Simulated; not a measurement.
# Sc2AsSe: from a guess to a relaxed structure

Aim: relax a trial structure of Sc2AsSe and see where it ends.

Method: DFT PBE, scalar-relativistic, plane waves, PAW.

**1. The starting structure**

The structure is tetragonal, space group P-4m2 (No. 115). Conventional cell: a = 4.091 Å, b = 4.091 Å, c = 5.867 Å, α = 90.00°, β = 90.00°, γ = 90.00°. Sc (site symmetry 2mm) is surrounded by 2 Se at 2.50 Å and 2 As at 2.53 Å. Around As (site symmetry -4m2) lie 4 Sc at 2.53 Å. Se (site symmetry -4m2) has 4 Sc at 2.50 Å in its first shell of neighbours.

As a file:

```cif
data_structure
_symmetry_space_group_name_H-M 'P-4m2'
_symmetry_Int_Tables_number 115
_cell_length_a 4.0914
_cell_length_b 4.0914
_cell_length_c 5.8665
_cell_angle_alpha 90.000
_cell_angle_beta 90.000
_cell_angle_gamma 90.000
_cell_volume 98.20
loop_
_atom_site_label
_atom_site_type_symbol
_atom_site_symmetry_multiplicity
_atom_site_Wyckoff_symbol
_atom_site_fract_x
_atom_site_fract_y
_atom_site_fract_z
_atom_site_occupancy
Sc1 Sc 2 g 0.00000 0.50000 0.24621 1
As1 As 1 c 0.50000 0.50000 0.50000 1
Se1 Se 1 a 0.00000 0.00000 0.00000 1
```

The cell is invented: species swapped into a database cell of ZnGeP2 (P-4m2, No. 115), with Se on the Zn sites, As on the Ge sites and Sc on the P sites. Its size is a rough estimate.

**2. The guess as it stands, on a coarse mesh**

Contents of input.yaml:

```yaml
crystal:
  lattice:
    - [4.09142569, 0.0, 0.0]
    - [0.0, 4.09142569, 0.0]
    - [0.0, 0.0, 5.86651542]
  atoms:
    - { symbol: Sc, position: [0.0, 0.5, 0.24620999] }
    - { symbol: Sc, position: [0.5, 0.0, 0.75379001] }
    - { symbol: As, position: [0.5, 0.5, 0.5] }
    - { symbol: Se, position: [0.0, 0.0, 0.0] }
basis:
  ecutwfc: 420
kpoints:
  mp_grid: { grid: [4, 4, 4] }
hamiltonian:
  xc: pbe
scf:
  occupations: { method: gaussian, width: 0.1 }
  lower_state_search: "off"
output:
  forces: true
  stress: true
  eigenvalues: true
```

Run with:

```bash
$ dft run input.yaml --threads 1 --pin off --max-ram 2560MiB --backend cpu --events-out ev --progress --plain --runs-dir out
```

Output, cut to the lines that bear on the results:

```text
[...]
SCF converged after 8 iterations
Free energy (F): -14600.847924 eV
[...]
E sigma→0 (E₀):  -14600.838860 eV
Entropy (-TS):   -0.018128 eV (-4.532 meV/atom)
Fermi energy:    9.350484 eV
[...]
--- Forces (eV/Å), atoms counted from 1 ---
  atom   1  Sc     0.00000000     0.00000000     0.64109433
  atom   2  Sc     0.00000000    -0.00000000    -0.64109433
  atom   3  As    -0.00000000     0.00000000    -0.00000000
  atom   4  Se    -0.00000000    -0.00000000     0.00000000
[...]
--- Stress (GPa, compression-positive) ---
        9.896071       0.000000       0.000000
        0.000000       9.896071      -0.000000
        0.000000      -0.000000       9.094020
  P = ⅓ Tr σ = 9.6287 GPa (96.287 kbar)
--- Band table (eV; the first three rows and the last of 18) ---
[...]
```

Run time: 11 s. Hardware: 1 thread of AMD EPYC (Zen 3), shared host; peak memory 0.38 GiB.

Read-out: pressure 9.6 GPa, largest force 0.64 eV/Å, gap on this mesh none (metal). A guess like this is first relaxed loosely on the coarse mesh.

**3. Coarse relaxation**

Edit input.yaml of step 2 so:

```diff
@@ -23 +23,6 @@
   eigenvalues: true
+relax:
+  adjacent_minimum: "off"
+  f_tol: 0.04
+  max_steps: 70
+  cell: { stress_tol: 0.4 }
```

Run with:

```bash
$ dft run input.yaml --threads 1 --pin off --max-ram 2560MiB --backend cpu --events-out ev --progress --plain --runs-dir out
```

Output:

```text
Warning: RAYON_NUM_THREADS=1 ignored (pool sized by the plan → 1); use --threads N
Engine: dft, x86_64-unknown-linux-gnu
Pseudopotentials: kind: paw
Pseudopotential: Sc, paw, valence charge 11, recommended cutoff 420 eV (normal), Sc.paw
Pseudopotential: As, paw, valence charge 15, recommended cutoff 420 eV (normal), As.paw
Pseudopotential: Se, paw, valence charge 16, recommended cutoff 420 eV (normal), Se.paw
Functional definition: PBE
  parameter kappa = 0.804
  parameter beta = 0.06672455060314922
  exchange = pbe_x(kappa = kappa, mu = beta*pi^2/3)
  correlation = pbe_c(beta = beta)
Crystal: 4 atoms, lattice volume = 98.204 Å³
Basis set: ecut = 420 eV, 1907 PW (Γ), exchange–correlation on 60×60×80 points (8 copies of the dense FFT grid, shifted against one another)
Bands: 32, of which v1, the nominal top of the filled ones, is band 27 counted from 1 (26 counted from 0)
Symmetry: 8 space group operations
Space group: P-4m2 (ITA 115), of the structure as read, at distance tolerance 4.6e-5 Å
k-points: 18 of 64 (time reversal used)
Non-local potential: Sc, projectors of the file, l = 0: 3, l = 1: 2, l = 2: 3, l = 3: 1
Non-local potential: As, projectors of the file, l = 0: 2, l = 1: 2, l = 2: 3, l = 3: 1
Non-local potential: Se, projectors of the file, l = 0: 2, l = 1: 2, l = 2: 3, l = 3: 1
PAW form: soft (Blöchl's): semilocal exchange-correlation on the pseudo side does not see the compensation charge
PAW one-centre angular grid: Sc, 590 points (default); XC on 64 Gauss nodes
PAW one-centre angular grid: As, 590 points (default); XC on 64 Gauss nodes
PAW one-centre angular grid: Se, 590 points (default); XC on 64 Gauss nodes
Initial density: superposition of atomic densities (neutral atoms: chi_scale 0, normalization atom), corrected by the library's trained network
Initial wavefunctions: pseudopotential atomic-orbital guess
Functional: x = pbe(κ = 0.804, μ = 0.2195149727645171), c = pbe(β = 0.06672455060314922)
SCF iter   1: F=—  HF=-14600.849010 eV  |F-HF|=—  |Δ(HF+E_count)|=         —  Δρ=1.87e-3  dr2=4.79e-3  ethr=1.77e-3  ⟨swp⟩=5.2  Hψ=2170  notcnv=0
preconditioner: auto → Resta (q_TF=auto, 2.462 Å⁻¹)  ε∞=6.3  [insulator: Δε(μ)=0.108 eV  Ē_g=6.688 eV  σ=0.100 eV  W_gap=0.51  n_scr=28 (ndim 8)  ℏωp=15.4 eV  f_vac=0.009  D(μ)=3.54/eV (n_scr^D=28)  ε∞_Penn≈6.3]
SCF iter   2: F=—  HF=-14600.848116 eV  |F-HF|=—  |Δ(HF+E_count)|=   8.93e-4  Δρ=1.12e-3  dr2=1.97e-3  ethr=9.04e-6  ⟨swp⟩=1.1  Hψ=729  notcnv=0
preconditioner: auto → Kerker (q_TF=auto, 2.462 Å⁻¹)  [metal: Δε(μ)=0.104 eV  Ē_g=6.682 eV  σ=0.100 eV  W_gap=0.50  n_scr=28 (ndim 8)  ℏωp=15.4 eV  f_vac=0.009  D(μ)=3.57/eV (n_scr^D=28)]
SCF iter   3: F=—  HF=-14600.848083 eV  |F-HF|=—  |Δ(HF+E_count)|=   3.37e-5  Δρ=2.79e-4  dr2=1.38e-4  ethr=3.71e-6  ⟨swp⟩=2.0  Hψ=1009  notcnv=0
SCF iter   4: F=—  HF=-14600.847952 eV  |F-HF|=—  |Δ(HF+E_count)|=   1.30e-4  Δρ=1.83e-4  dr2=4.15e-5  ethr=2.60e-7  ⟨swp⟩=2.0  Hψ=1008  notcnv=0
SCF iter   5: F=—  HF=-14600.847930 eV  |F-HF|=—  |Δ(HF+E_count)|=   2.27e-5  Δρ=6.44e-5  dr2=5.97e-6  ethr=7.82e-8  ⟨swp⟩=2.0  Hψ=1006  notcnv=0
SCF iter   6: F=—  HF=-14600.847924 eV  |F-HF|=—  |Δ(HF+E_count)|=   5.16e-6  Δρ=3.01e-5  dr2=9.86e-7  ethr=1.13e-8  ⟨swp⟩=2.0  Hψ=1008  notcnv=0
SCF iter   7: F=—  HF=-14600.847924 eV  |F-HF|=—  |Δ(HF+E_count)|=   1.15e-8  Δρ=1.04e-5  dr2=1.82e-7  ethr=1.86e-9  ⟨swp⟩=2.0  Hψ=1009  notcnv=0
SCF iter   8: F=-14600.847924 eV  HF=-14600.847924 eV  |F-HF|=8.89e-9  |Δ(HF+E_count)|=   1.86e-8  Δρ=4.25e-6  dr2=3.14e-8  ethr=1.89e-10  ⟨swp⟩=5.6  Hψ=2114  notcnv=0
SCF 1 converged in 8 iterations: F = -14600.847924 eV  dr2 = 3.14e-8
relax step   1: F+E_penalty+E_count = -14600.84792436 eV  Δ(F+E_penalty+E_count) = +0.000e0 eV  max|allowed force component| = 6.411e-1 eV/Å  Δτ_max = 0.0000 Å  P = +9.629 GPa  Ω = 98.204 Å³  (8 SCF iters, dr2 threshold 1.00e-7 eV, accepted)
Crystal: 4 atoms, lattice volume = 112.000 Å³
Basis set: ecut = 420 eV, 2173 PW (Γ), exchange–correlation on 60×60×80 points (8 copies of the dense FFT grid, shifted against one another)
Initial density: handed on by an earlier stage of this run
Initial wavefunctions: those handed on with the density
iter 1 solved again at ethr=2.52e-4 eV; its pass at ethr=3.10e-3 eV (dr2=1.33e-1 eV) is discarded
SCF iter   1: F=—  HF=-14601.292019 eV  |F-HF|=—  |Δ(HF+E_count)|=         —  Δρ=8.30e-3  dr2=1.33e-1  ethr=2.52e-4  ⟨swp⟩=1.0  Hψ=3468  notcnv=0
preconditioner: auto → LDOS  [metal: Δε(μ)=0.075 eV  Ē_g=6.440 eV  σ=0.100 eV  W_gap=0.39  n_scr=28 (ndim 8)  ℏωp=14.5 eV  f_vac=0.034  D(μ)=3.97/eV (n_scr^D=36)  β→1.0]
SCF iter   2: F=—  HF=-14601.260520 eV  |F-HF|=—  |Δ(HF+E_count)|=   3.15e-2  Δρ=3.84e-3  dr2=1.81e-2  ethr=2.51e-4  ⟨swp⟩=3.0  Hψ=928  notcnv=0
SCF iter   3: F=—  HF=-14601.263060 eV  |F-HF|=—  |Δ(HF+E_count)|=   2.54e-3  Δρ=1.85e-3  dr2=6.05e-3  ethr=3.41e-5  ⟨swp⟩=2.0  Hψ=1112  notcnv=0
SCF iter   4: F=—  HF=-14601.262256 eV  |F-HF|=—  |Δ(HF+E_count)|=   8.05e-4  Δρ=7.29e-4  dr2=1.09e-3  ethr=1.14e-5  ⟨swp⟩=2.0  Hψ=1029  notcnv=0
SCF iter   5: F=—  HF=-14601.262027 eV  |F-HF|=—  |Δ(HF+E_count)|=   2.29e-4  Δρ=1.83e-4  dr2=7.31e-5  ethr=2.06e-6  ⟨swp⟩=2.0  Hψ=1039  notcnv=0
SCF iter   6: F=—  HF=-14601.261928 eV  |F-HF|=—  |Δ(HF+E_count)|=   9.87e-5  Δρ=5.98e-5  dr2=5.44e-6  ethr=1.38e-7  ⟨swp⟩=2.0  Hψ=735  notcnv=0
SCF iter   7: F=—  HF=-14601.261929 eV  |F-HF|=—  |Δ(HF+E_count)|=   1.54e-6  Δρ=1.77e-5  dr2=4.85e-7  ethr=1.03e-8  ⟨swp⟩=2.0  Hψ=1042  notcnv=0
SCF iter   8: F=-14601.261930 eV  HF=-14601.261930 eV  |F-HF|=1.87e-8  |Δ(HF+E_count)|=   4.56e-7  Δρ=6.51e-6  dr2=6.24e-8  ethr=7.55e-10  ⟨swp⟩=6.1  Hψ=2566  notcnv=0
SCF 2 converged in 8 iterations: F = -14601.261930 eV  dr2 = 6.24e-8
relax step   2: F+E_penalty+E_count = -14601.26192981 eV  Δ(F+E_penalty+E_count) = -4.140e-1 eV  max|allowed force component| = 7.580e-2 eV/Å  Δτ_max = 0.0593 Å  P = +0.088 GPa  Ω = 112.000 Å³  energy of the carried Pulay correction = -1.750e-3 eV  (8 SCF iters, dr2 threshold 4.00e-7 eV, accepted)
Crystal: 4 atoms, lattice volume = 112.145 Å³
iter 1 solved again at ethr=1.43e-6 eV; its pass at ethr=3.10e-3 eV (dr2=7.59e-4 eV) is discarded
SCF iter   1: F=—  HF=-14601.263370 eV  |F-HF|=—  |Δ(HF+E_count)|=         —  Δρ=6.82e-4  dr2=7.48e-4  ethr=1.43e-6  ⟨swp⟩=2.0  Hψ=2790  notcnv=0
preconditioner: auto → LDOS  [metal: Δε(μ)=0.069 eV  Ē_g=6.274 eV  σ=0.100 eV  W_gap=0.36  n_scr=28 (ndim 8)  ℏωp=14.5 eV  f_vac=0.020  D(μ)=4.07/eV (n_scr^D=36)  β→1.0]
SCF iter   2: F=—  HF=-14601.263279 eV  |F-HF|=—  |Δ(HF+E_count)|=   9.07e-5  Δρ=3.74e-4  dr2=1.73e-4  ethr=1.41e-6  ⟨swp⟩=2.0  Hψ=845  notcnv=0
SCF iter   3: F=—  HF=-14601.263109 eV  |F-HF|=—  |Δ(HF+E_count)|=   1.70e-4  Δρ=9.28e-5  dr2=1.84e-5  ethr=3.27e-7  ⟨swp⟩=2.0  Hψ=1027  notcnv=0
SCF iter   4: F=—  HF=-14601.263106 eV  |F-HF|=—  |Δ(HF+E_count)|=   3.26e-6  Δρ=2.94e-5  dr2=2.38e-6  ethr=3.48e-8  ⟨swp⟩=2.0  Hψ=1050  notcnv=0
SCF iter   5: F=-14601.263106 eV  HF=-14601.263106 eV  |F-HF|=2.14e-8  |Δ(HF+E_count)|=   1.21e-7  Δρ=1.18e-5  dr2=2.61e-7  ethr=6.78e-10  ⟨swp⟩=7.0  Hψ=2734  notcnv=0
SCF 3 converged in 5 iterations: F = -14601.263106 eV  dr2 = 2.61e-7
relax step   3: F+E_penalty+E_count = -14601.26310562 eV  Δ(F+E_penalty+E_count) = -1.176e-3 eV  max|allowed force component| = 1.208e-2 eV/Å  Δτ_max = 0.0080 Å  P = +0.033 GPa  Ω = 112.145 Å³  energy of the carried Pulay correction = -1.767e-3 eV  (5 SCF iters, dr2 threshold 3.59e-7 eV, accepted)
Basis set: ecut = 420 eV, 2173 PW (Γ), exchange–correlation on 60×60×90 points (8 copies of the dense FFT grid, shifted against one another)
Initial wavefunctions: pseudopotential atomic-orbital guess (no wavefunctions were taken with the density)
iter 1 solved again at ethr=1.08e-7 eV; its pass at ethr=3.10e-3 eV (dr2=5.73e-5 eV) is discarded
SCF iter   1: F=—  HF=-14601.256538 eV  |F-HF|=—  |Δ(HF+E_count)|=         —  Δρ=6.86e-4  dr2=1.98e-5  ethr=1.08e-7  ⟨swp⟩=3.1  Hψ=3431  notcnv=0
preconditioner: auto → LDOS  [metal: Δε(μ)=0.072 eV  Ē_g=6.271 eV  σ=0.100 eV  W_gap=0.38  n_scr=28 (ndim 8)  ℏωp=14.5 eV  f_vac=0.020  D(μ)=4.06/eV (n_scr^D=36)  β→1.0]
SCF iter   2: F=—  HF=-14601.264791 eV  |F-HF|=—  |Δ(HF+E_count)|=   8.25e-3  Δρ=4.30e-5  dr2=3.85e-6  ethr=3.73e-8  ⟨swp⟩=3.0  Hψ=1167  notcnv=0
SCF iter   3: F=—  HF=-14601.264794 eV  |F-HF|=—  |Δ(HF+E_count)|=   2.57e-6  Δρ=1.72e-5  dr2=4.15e-7  ethr=7.26e-9  ⟨swp⟩=2.0  Hψ=721  notcnv=0
SCF iter   4: F=—  HF=-14601.264795 eV  |F-HF|=—  |Δ(HF+E_count)|=   1.38e-6  Δρ=5.26e-6  dr2=7.16e-8  ethr=7.82e-10  ⟨swp⟩=2.0  Hψ=716  notcnv=0
SCF iter   5: F=—  HF=-14601.264795 eV  |F-HF|=—  |Δ(HF+E_count)|=   7.47e-8  Δρ=2.35e-6  dr2=7.69e-9  ethr=1.35e-10  ⟨swp⟩=2.0  Hψ=933  notcnv=0
SCF iter   6: F=-14601.264795 eV  HF=-14601.264795 eV  |F-HF|=3.64e-12  |Δ(HF+E_count)|=   2.75e-9  Δρ=5.73e-7  dr2=7.85e-10  ethr=4.83e-12  ⟨swp⟩=4.1  Hψ=1957  notcnv=0
SCF 4 converged in 6 iterations: F = -14601.264795 eV  dr2 = 7.85e-10
relax step   4: F+E_penalty+E_count = -14601.26479508 eV  Δ(F+E_penalty+E_count) = -1.689e-3 eV  max|allowed force component| = 1.176e-2 eV/Å  Δτ_max = 0.0000 Å  P = +0.033 GPa  Ω = 112.145 Å³  stress off target by 7.29e-2 GPa  SCF on the basis re-selected at this cell (its energy is not comparable with the rows above)  (6 SCF iters)
basis re-selected at this cell: Δ(F+E_penalty+E_count) = -1.689e-3 eV, ΔP = -0.000 GPa vs the last step (what re-selecting the basis moved, of the pressure what is left beyond the Pulay correction that the steps carried, after the strain that the cell walked since its last selection, with what the two solves' SCF thresholds leave and, on support functions, any second-order correction that the steps lacked; it is no measure of the basis error at this ecutwfc). The dense FFT grid was sized anew with the basis: this SCF ran on 30×30×45 points, the steps before it on 30×30×40, so part of this shift can come from that change (see relax.cell in the input reference). This SCF's stress stands 7.29e-2 GPa from its target on what of the cell is left free (relax.cell.stress_tol is 4.00e-1 GPa) and its largest allowed force component is 1.18e-2 eV/Å (relax.f_tol is 4.00e-2 eV/Å): within both
SCF converged after 6 iterations
Free energy (F): -14601.264795 eV
Harris-Foulkes:  -14601.264795 eV  (|F-HF|=3.64e-12)
Internal energy: -14601.244513 eV  (E = F + TS)
E sigma→0 (E₀):  -14601.254654 eV
Entropy (-TS):   -0.020282 eV (-5.071 meV/atom)
Fermi energy:    7.910612 eV
--- Per-component energies (eV) ---
  E_band       = -1055.740378
  E_kinetic    = 745.379768
  E_local      = -6755.189001  (includes V_loc(G=0)·N_el)
  E_nonlocal   = -1102.350219
  E_hartree    = 3136.651192
  E_xc         = -393.394248
  E_vxc        = -437.409077  (∫ρ·V_xc dr)
  E_paw        = -5656.590582  (= ΣΔE_a)
  E_vpaw       = 220.524962  (= ΣTr[D̂ρ^β])
  E_aug_tail   = -0.000574  (compensation charges beyond the density's cutoff)
  E_ewald      = -4575.750849
  E_smearing   = -0.020282  (= −TS)
  E_closure    = 0.000000  (closes the sum)
  Σ components = -14601.264795   (vs F -14601.264795, Δ=0.00e0)
--- Forces (eV/Å), atoms counted from 1 ---
  atom   1  Sc    -0.00000000    -0.00000000     0.01176416
  atom   2  Sc    -0.00000000     0.00000000    -0.01176416
  atom   3  As     0.00000000     0.00000000     0.00000000
  atom   4  Se     0.00000000    -0.00000000     0.00000000
  max |Σ_I F_I| component: 1.98e-16 eV/Å
--- Stress (GPa, compression-positive) ---
        0.072896      -0.000000       0.000000
       -0.000000       0.072896       0.000000
        0.000000       0.000000      -0.047322
  P = ⅓ Tr σ = 0.0328 GPa (0.328 kbar)
--- Band table (eV; the first three rows and the last of 18) ---
  k-point 0: bands = ["-42.6360", "-42.6343", "-40.4366", "-40.4366", "-40.4359", "-40.4309", "-40.4306", "-27.0496", "-27.0488", "-27.0488", "-27.0363", "-27.0349", "-21.2999", "-21.2999", "-21.2998", "-21.2615", "-21.2208", "-21.2208", "-6.0125", "-2.7902", "3.1281", "4.1984", "4.1984", "5.0667", "5.7846", "5.7846", "7.4903", "8.7873", "8.8037", "8.9250", "8.9351", "9.3440"]
  k-point 1: bands = ["-42.6358", "-42.6345", "-40.4366", "-40.4366", "-40.4359", "-40.4309", "-40.4306", "-27.0496", "-27.0488", "-27.0488", "-27.0363", "-27.0349", "-21.2996", "-21.2996", "-21.2943", "-21.2671", "-21.2211", "-21.2211", "-5.9973", "-2.8185", "3.2052", "4.1942", "4.1942", "4.7332", "5.7544", "5.7544", "7.6376", "8.5830", "8.8618", "9.2554", "9.3260", "9.6804"]
  k-point 2: bands = ["-42.6356", "-42.6347", "-40.4366", "-40.4366", "-40.4359", "-40.4309", "-40.4306", "-27.0496", "-27.0488", "-27.0488", "-27.0363", "-27.0349", "-21.2994", "-21.2994", "-21.2828", "-21.2788", "-21.2214", "-21.2214", "-5.9818", "-2.8471", "3.3197", "4.1900", "4.1900", "4.4016", "5.7253", "5.7253", "7.9929", "8.1564", "9.0337", "9.0695", "10.2448", "10.3049"]
  k-point 17: bands = ["-42.6344", "-42.6344", "-40.4365", "-40.4357", "-40.4357", "-40.4310", "-40.4305", "-27.0499", "-27.0462", "-27.0462", "-27.0368", "-27.0344", "-21.3228", "-21.3115", "-21.2752", "-21.2752", "-21.2506", "-21.2322", "-5.7173", "-2.3454", "3.4326", "3.4326", "4.1892", "4.8126", "4.8126", "5.9063", "7.5724", "7.6443", "8.6289", "8.6289", "9.2575", "9.2575"]
--- Relaxed structure (3 steps of the walk, 3 accepted, 1 SCFs on fresh bases) ---
  F+E_penalty+E_count = -14601.26479508 eV   max|allowed force component| = 1.176e-2 eV/Å   (the final SCF, on the basis selected at the relaxed cell)
  cell:  # Å, volume = 112.1446 Å³
    - [4.300754248892047, -1.9000804479082006e-33, 1.3626306559751502e-17]
    - [-1.9000804479082006e-33, 4.300754248892047, 1.8787312293923776e-33]
    - [1.9538161904250384e-17, 2.693830112619237e-33, 6.063020003428873]
  atoms:
    - { symbol: Sc, position: [-4.5697354253077905e-19, 0.5, 0.25769245867020424] }
    - { symbol: Sc, position: [0.5, 1.694604356799169e-33, 0.7423075413297957] }
    - { symbol: As, position: [0.5, 0.5, 0.5] }
    - { symbol: Se, position: [2.2065160895822515e-34, -2.0711831027545404e-33, -2.956991249120093e-19] }
```

Wall time 56 s (1 thread of AMD EPYC (Zen 3), shared host); peak memory 0.42 GiB.

The steps of the relaxation:

```
step  E - E(step 1) (eV/cell)  largest force component (eV/Å)  pressure (GPa)  volume (Å³)
   1                   0.0000                          0.6411            9.63        98.20
   2                  -0.4140                          0.0758            0.09       112.00
   3                  -0.4152                          0.0121            0.03       112.14
   4                  -0.4169                          0.0118            0.03       112.14
```

Step 1 is the start. Step 4 repeats the geometry before it on a plane-wave basis chosen anew for that cell, so its energy need not be comparable with the rows above.

|  | before | after | change |
| --- | --- | --- | --- |
| a (Å) | 4.091 | 4.301 | +5.1 % |
| b (Å) | 4.091 | 4.301 | +5.1 % |
| c (Å) | 5.867 | 6.063 | +3.3 % |
| volume (Å³/atom) | 24.55 | 28.04 | +14.2 % |
| shortest distance (Å) | 2.504 | 2.604 | +4.0 % |
| space group (0.01 Å) | P-4m2 | P-4m2 | same |

The run keeps the 8 symmetry operations of the start, so it could not have lowered the symmetry.

**4. Spin check on a coarse mesh**

Contents of input.yaml:

```yaml
crystal:
  lattice:
    - [4.3007542489, 0.0, 0.0]
    - [0.0, 4.3007542489, 0.0]
    - [0.0, 0.0, 6.0630200034]
  atoms:
    - { symbol: Sc, position: [0.0, 0.5, 0.2576924587], spin: 1.0 }
    - { symbol: Sc, position: [0.5, 0.0, 0.7423075413], spin: 1.0 }
    - { symbol: As, position: [0.5, 0.5, 0.5] }
    - { symbol: Se, position: [0.0, 0.0, 0.0] }
basis:
  ecutwfc: 420
kpoints:
  mp_grid: { grid: [4, 4, 4] }
hamiltonian:
  xc: pbe
scf:
  occupations: { method: gaussian, width: 0.1 }
  lower_state_search: "off"
output:
  forces: true
  stress: true
  eigenvalues: true
  populations: true
magnetization:
  spin_polarized: true
```

Run with:

```bash
$ dft run input.yaml --threads 1 --pin off --max-ram 2560MiB --backend cpu --events-out ev --progress --plain --runs-dir out
```

Output, cut to the lines that bear on the results:

```text
[...]
SCF converged after 19 iterations
Magnetization: -0.0000 μB (26.5000 up, 26.5000 down)
Absolute magnetization: 0.0000 μB (∫|ρ↑−ρ↓|, with the PAW one-centre terms)
Spin contamination: 0.0000 ħ² per cell (⟨S²⟩ above its minimum at these occupations)
Per-site moments (μB) at R_I (Å): [(-1.010706958107249e-5, 1.0742771990720004), (-1.0107069580996716e-5, 1.0742771990720006), (1.2417773994869023e-6, 1.0742771990720004), (1.1103146659381478e-6, 1.0964431922497908)]
Free energy (F): -14601.264795 eV
[...]
E sigma→0 (E₀):  -14601.254654 eV
Entropy (-TS):   -0.020282 eV (-5.071 meV/atom)
Fermi energy:    7.910606 eV
[...]
--- Forces (eV/Å), atoms counted from 1 ---
  atom   1  Sc     0.00000000     0.00000000     0.01175801
  atom   2  Sc     0.00000000     0.00000000    -0.01175801
  atom   3  As     0.00000000     0.00000000     0.00000000
  atom   4  Se     0.00000000     0.00000000     0.00000000
[...]
--- Stress (GPa, compression-positive) ---
        0.072883       0.000000       0.000000
        0.000000       0.072883       0.000000
        0.000000       0.000000      -0.047335
  P = ⅓ Tr σ = 0.0328 GPa (0.328 kbar)
--- Band table (eV; the first three rows and the last of 36) ---
[...]
--- Löwdin populations: 4 sites ---
  site symbol       q [e]    m [muB]
     0     Sc     10.2218    -0.0000
     1     Sc     10.2218    -0.0000
     2     As     15.8034     0.0000
     3     Se     16.5579     0.0000
  spilling = 0.003682 (of n_electrons = 53.000000)
```

Run time: 59 s. Hardware: 1 thread of AMD EPYC (Zen 3), shared host; peak memory 0.44 GiB.

Per atom:

| atom | Löwdin electrons |
| --- | --- |
| Sc1 | 10.22 |
| Sc2 | 10.22 |
| As3 | 15.80 |
| Se4 | 16.56 |

The Löwdin counts miss 0.20 of the 53 electrons, which the atomic orbitals do not span, so they are no charges.

The same cell is solved with trial moments on Sc. The largest site moment that stays is 0.00 μB and the cell's total 0.00 μB. The workflow keeps spin only above 0.25 μB on a site, so the next run goes without spin.

(Part 1 of 2 ends here.)
